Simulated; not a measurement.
Molecular dynamics of Mg$_{3}$Si$_{2}$H$_{3}$O$_{9}$

The input (input.yaml):

```yaml
crystal:
  lattice:
    - [5.39138, 0.0, 0.0]
    - [-2.69569, 4.669072, 0.0]
    - [0.0, 0.0, 7.32957]
  atoms:
    - { symbol: Mg, position: [0.25370875, -0.017879, 0.4648517] }
    - { symbol: Mg, position: [-0.08272573, 0.30677545, 0.48484052] }
    - { symbol: Mg, position: [0.60398421, 0.61976889, 0.45530992] }
    - { symbol: Si, position: [0.39158818, 0.67822596, 0.06624558] }
    - { symbol: Si, position: [0.73222319, 0.34296413, 0.06076555] }
    - { symbol: H, position: [-0.00093709, 0.71365766, 0.7451699] }
    - { symbol: H, position: [0.36561784, 0.35752724, 0.75144639] }
    - { symbol: H, position: [-0.25875851, -0.14055884, 0.20480525] }
    - { symbol: O, position: [0.34459075, 0.63304995, 0.28765693] }
    - { symbol: O, position: [0.73122775, 0.41747634, 0.28721316] }
    - { symbol: O, position: [0.57521803, -0.0029806, 0.98234181] }
    - { symbol: O, position: [0.0545158, 0.54118032, 0.9767834] }
    - { symbol: O, position: [0.59125225, 0.51502533, 0.95616197] }
    - { symbol: O, position: [0.58303108, -0.03014429, 0.57471404] }
    - { symbol: O, position: [-0.04209235, 0.67945012, 0.60239986] }
    - { symbol: O, position: [0.28180354, 0.32283606, 0.61624727] }
    - { symbol: O, position: [0.01971964, 0.03003174, 0.27016935] }
basis:
  ecutwfc: 420.0
kpoints:
  mp_grid: { grid: [2, 2, 1] }
hamiltonian:
  xc: pbesol
scf:
  occupations: { method: fermi_dirac, width: 0.05 }
  lower_state_search: "off"
md:
  timestep: 0.5
  n_steps: 400
  ensemble: nvt_langevin
  temperature: 2400.0
  initial_velocities: maxwell_boltzmann
  seed: 943478
  friction: 0.01
```

Command:

```bash
$ dft run input.yaml --threads 1 --pin off --max-ram 3072MiB --backend cpu --events-out ev --progress --plain --runs-dir out
```

It goes on from the last frame of an earlier run, with new velocities.

Output, in part (step lines):

```
md step     0: t =     0.00 fs  T =  2258.8 K  F+E_penalty+E_count = -12082.89112991 eV  E_kin = 4.963584 eV  (16 SCF iters)
md step     1: t =     0.50 fs  T =  2345.7 K  F+E_penalty+E_count = -12083.05137402 eV  E_kin = 5.154486 eV  (13 SCF iters)
md step     2: t =     1.00 fs  T =  2515.8 K  F+E_penalty+E_count = -12083.27944258 eV  E_kin = 5.528234 eV  (14 SCF iters)
md step     3: t =     1.50 fs  T =  2571.6 K  F+E_penalty+E_count = -12083.54026348 eV  E_kin = 5.650915 eV  (15 SCF iters)
md step     4: t =     2.00 fs  T =  2587.2 K  F+E_penalty+E_count = -12083.81574038 eV  E_kin = 5.685128 eV  (15 SCF iters)
md step     5: t =     2.50 fs  T =  2683.8 K  F+E_penalty+E_count = -12084.06792210 eV  E_kin = 5.897509 eV  (9 SCF iters)
md step     6: t =     3.00 fs  T =  2868.1 K  F+E_penalty+E_count = -12084.22737079 eV  E_kin = 6.302492 eV  (10 SCF iters)
md step     7: t =     3.50 fs  T =  2847.0 K  F+E_penalty+E_count = -12084.19331153 eV  E_kin = 6.256032 eV  (11 SCF iters)
[... lines left out ...]
md step   400: t =   200.00 fs  T =  2515.0 K  F+E_penalty+E_count = -12081.50523350 eV  E_kin = 5.526484 eV  (15 SCF iters)
```

The steps, from the saved trajectory:

```tsv
time (fs)	T (K)	potential energy less start (eV)
0.0	2259	0.000
6.5	2538	-0.997
13.0	1445	1.576
19.5	2283	-0.021
26.0	1749	1.482
32.5	2370	1.005
39.0	2894	-0.512
45.5	2210	1.560
52.0	2316	1.667
58.5	2297	1.588
65.0	1743	3.370
71.5	2077	2.915
78.0	2682	1.469
84.5	2395	1.360
91.0	1958	2.359
97.5	2204	2.014
104.0	2387	1.633
110.5	2848	1.840
117.0	2401	1.795
123.5	2735	1.193
130.0	3102	0.938
136.5	2622	1.523
143.0	2516	0.792
149.5	2391	1.804
156.0	1987	2.262
162.5	2661	0.829
169.0	2985	-0.150
175.5	2855	0.842
182.0	2913	1.083
188.5	3290	0.131
195.0	2880	0.650
```

All steps were run. The mean temperature of the second half is 12 % above the set value. A run of 0.2 ps of so small a system gives no equilibrium averages. Limits of this set-up: coarse k mesh, odd electron count without spin.

Mean squared displacements from the first frame to the last, about the centre of mass: Mg 0.34 Å², Si 0.06 Å², H 17.42 Å², O 0.23 Å².

Last frame:

```xyz
17
Lattice="5.3914 0.0000 0.0000 -2.6957 4.6691 0.0000 0.0000 0.0000 7.3296" Properties=species:S:1:pos:R:3
Mg 1.517 0.856 3.410
Mg -1.255 2.493 3.375
Mg 1.617 3.931 3.294
Si -0.155 3.589 0.611
Si 2.624 2.085 0.797
H -2.316 3.465 5.452
H -0.439 1.143 5.039
H 0.222 5.988 4.829
O -0.327 3.873 2.179
O 2.647 2.367 2.477
O 2.747 0.665 7.457
O -1.657 3.025 7.411
O 0.922 2.438 7.313
O 3.040 0.458 4.653
O -2.201 3.443 4.556
O 0.052 1.653 4.248
O -0.099 0.207 2.308
```

Run time: 10 min on 1 thread of Intel(R) Xeon(R) Platinum 8488C (Sapphire Rapids) (shared host), peak memory 0.56 GiB.
